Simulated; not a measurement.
# SnGe5Te6: what a guessed cell relaxes into

The task: take a trial cell of SnGe5Te6 to zero force and stress.

Method: DFT PBE, scalar-relativistic, plane waves, PAW.

1 further run of the same task is left out (it didn't finish).

## (1) The starting structure

It takes space group P4/mmm (No. 123, tetragonal). The conventional cell has a = 4.277 Å, b = 4.277 Å, c = 18.145 Å, α = 90.00°, β = 90.00°, γ = 90.00°. Around Sn (site symmetry 4/mmm) lie 6 Te at 3.02 Å. Ge (site symmetry 4mm) is surrounded by 6 Te at 3.02 Å. Ge (site symmetry 4/mmm) is surrounded by 6 Te at 3.02 Å. Te (site symmetry 4mm) is surrounded by 5 Ge at 3.02 Å and 1 Sn at 3.02 Å. Te (site symmetry 4mm) is surrounded by 6 Ge at 3.02 Å. Around Te (site symmetry 4/mmm) lie 6 Ge at 3.02 Å. Around Te (site symmetry 4/mmm) lie 4 Sn at 3.02 Å and 2 Ge at 3.02 Å.

Coordinates:

```xyz
12
Lattice="4.2768 0.0000 0.0000 0.0000 4.2768 0.0000 0.0000 0.0000 18.1451" Properties=species:S:1:pos:R:3 pbc="T T T"
Sn    0.0000    0.0000    0.0000
Ge    2.1384    2.1384    3.0242
Ge    0.0000    0.0000    6.0484
Ge    2.1384    2.1384    9.0725
Ge    0.0000    0.0000   12.0967
Ge    2.1384    2.1384   15.1209
Te    0.0000    0.0000    3.0242
Te    2.1384    2.1384    6.0484
Te    0.0000    0.0000    9.0725
Te    2.1384    2.1384   12.0967
Te    0.0000    0.0000   15.1209
Te    2.1384    2.1384    0.0000
```

The start is an ordering of an alloy on its end members' structure types: elements ordered on the sites of the GeTe type, Ge/Sn on Ge (P4/mmm, No. 123).

## (2) A first look at the guess

input.yaml

```yaml
crystal:
  lattice:
    - [4.27683152, 0.0, 0.0]
    - [0.0, 4.27683152, 0.0]
    - [0.0, 0.0, 18.14505941]
  atoms:
    - { symbol: Sn, position: [0.0, 0.0, 0.0] }
    - { symbol: Ge, position: [0.5, 0.5, 0.16666667] }
    - { symbol: Ge, position: [0.0, 0.0, 0.33333333] }
    - { symbol: Ge, position: [0.5, 0.5, 0.5] }
    - { symbol: Ge, position: [0.0, 0.0, 0.66666667] }
    - { symbol: Ge, position: [0.5, 0.5, 0.83333333] }
    - { symbol: Te, position: [0.0, 0.0, 0.16666667] }
    - { symbol: Te, position: [0.5, 0.5, 0.33333333] }
    - { symbol: Te, position: [0.0, 0.0, 0.5] }
    - { symbol: Te, position: [0.5, 0.5, 0.66666667] }
    - { symbol: Te, position: [0.0, 0.0, 0.83333333] }
    - { symbol: Te, position: [0.5, 0.5, 0.0] }
basis:
  ecutwfc: 420
kpoints:
  mp_grid: { grid: [4, 4, 1] }
hamiltonian:
  xc: pbe
scf:
  occupations: { method: gaussian, width: 0.1 }
  lower_state_search: "off"
output:
  forces: true
  stress: true
  eigenvalues: true
```

The run is started by

```console
$ dft run input.yaml --threads 1 --pin off --max-ram 2560MiB --backend cpu --events-out ev --progress --plain --runs-dir out
```

The log of the run (excerpt; [...] marks lines left out):

```text
Warning: RAYON_NUM_THREADS=1 ignored (pool sized by the plan → 1); use --threads N
[...]
Pseudopotentials: kind: paw
Pseudopotential: Sn, paw, valence charge 14, recommended cutoff 420 eV (normal), Sn.paw
Pseudopotential: Ge, paw, valence charge 14, recommended cutoff 420 eV (normal), Ge.paw
Pseudopotential: Te, paw, valence charge 16, recommended cutoff 420 eV (normal), Te.paw
Functional definition: PBE
[...]
Crystal: 12 atoms, lattice volume = 331.897 Å³
Basis set: ecut = 420 eV, 6461 PW (Γ), exchange–correlation on 60×60×250 points (8 copies of the dense FFT grid, shifted against one another)
Bands: 108, of which v1, the nominal top of the filled ones, is band 90 counted from 1 (89 counted from 0)
[...]
Entropy (-TS):   -0.000001 eV (-0.000 meV/atom)
Fermi energy:    9.456329 eV
[...]
--- Forces (eV/Å), atoms counted from 1 ---
  atom   1  Sn    -0.00000000     0.00000000     0.00000000
  atom   2  Ge     0.00000000     0.00000000     0.12109365
  atom   3  Ge     0.00000000     0.00000000     0.02124835
  atom   4  Ge     0.00000000     0.00000000     0.00000000
  atom   5  Ge     0.00000000     0.00000000    -0.02124835
  atom   6  Ge     0.00000000     0.00000000    -0.12109365
  atom   7  Te     0.00000000     0.00000000     0.50759547
  atom   8  Te     0.00000000     0.00000000    -0.03079902
[...]
--- Stress (GPa, compression-positive) ---
        1.906392       0.000000       0.000000
        0.000000       1.906392       0.000000
        0.000000       0.000000      -0.915443
  P = ⅓ Tr σ = 0.9658 GPa (9.658 kbar)
--- Band table (eV; the first three rows and the last of 6) ---
[...]
```

Wall time 25 s (1 thread of Intel Xeon at 2.50GHz (Skylake/Cascade Lake), shared host); peak memory 0.71 GiB.

The probe gives pressure 1.0 GPa, largest force 0.51 eV/Å, gap on this mesh 0.64 eV. A guess like this is first relaxed loosely on the coarse mesh.

(Part 1 of 3 ends here.)
